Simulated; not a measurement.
Program: an electronic-structure code.

The input (input.yaml):

```yaml
accuracy: low
crystal:
  lattice:
    - [8.006184, 0.0, 0.0]
    - [-4.003092, 6.933559, 0.0]
    - [0.0, 0.0, 7.982821]
  atoms:
    - { symbol: La, position: [0.52175621, -0.01643269, 0.2790131] }
    - { symbol: La, position: [0.37238806, 0.37415967, 0.2434465] }
    - { symbol: La, position: [-0.00531435, 0.61903255, 0.20632283] }
    - { symbol: Tl, position: [0.21550218, -0.02064908, -0.03087061] }
    - { symbol: Tl, position: [0.70073569, 0.76321875, 0.07216973] }
    - { symbol: Tl, position: [-0.0482013, 0.25153141, 0.05657677] }
    - { symbol: Pd, position: [0.36590784, 0.70938597, 0.00310274] }
    - { symbol: Pd, position: [0.5899019, 0.29033223, -0.02221918] }
    - { symbol: Pd, position: [-0.02879577, -0.03971619, 0.29036062] }
    - { symbol: La, position: [0.59510472, 0.11763835, 0.71927977] }
    - { symbol: La, position: [0.29663272, 0.41353081, 0.81654511] }
    - { symbol: La, position: [-0.00756896, 0.6160429, 0.69648713] }
    - { symbol: Tl, position: [0.25310377, 0.05804377, 0.50596554] }
    - { symbol: Tl, position: [0.72642342, 0.77496094, 0.52752436] }
    - { symbol: Tl, position: [-0.04735056, 0.23164047, 0.45667731] }
    - { symbol: Pd, position: [0.31271787, 0.64533142, 0.44260236] }
    - { symbol: Pd, position: [0.60658438, 0.36468272, 0.45860151] }
    - { symbol: Pd, position: [-0.08281718, 0.0326844, 0.80067863] }
basis:
  ecutwfc: 420.0
kpoints:
  mp_grid: { grid: [2, 2, 2] }
hamiltonian:
  xc: lda
scf:
  occupations: { method: fermi_dirac, width: 0.3 }
  lower_state_search: "off"
  max_iter: 58
md:
  timestep: 3
  n_steps: 25
  ensemble: berendsen
  temperature: 2450.0
  initial_velocities: maxwell_boltzmann
  seed: 151959
  friction: 0.02
  pressure: 20.0
  fix_cell: [angles]
```

Launched with:

```bash
$ dft run input.yaml --threads 4 --pin off --max-ram 10240MiB --backend cpu --events-out ev --progress --plain --runs-dir out
```

Problem. What does the program answer?

Solution. The input was rejected before any iteration.

```
Error: YAML parse error: error: line 39 column 13: unknown variant `berendsen`, expected one of nve, nve_milne, nvt_langevin, nvt_nose_hoover, npt_langevin
  --> <input>:39:13
   |
37 |   timestep: 3
38 |   n_steps: 25
39 |   ensemble: berendsen
   |             ^ unknown variant `berendsen`, expected one of nve, nve_milne, nvt_langevin, nvt_nose_hoover, npt_langevin
40 |   temperature: 2450.0
41 |   initial_velocities: maxwell_boltzmann
```

The LDA dynamics run behind this (18 atoms in its input) lasted 0.1 s of wall time on 4 threads of Intel Xeon Platinum 8175M (Skylake/Cascade Lake). The host was shared with other jobs. The program was a development build.
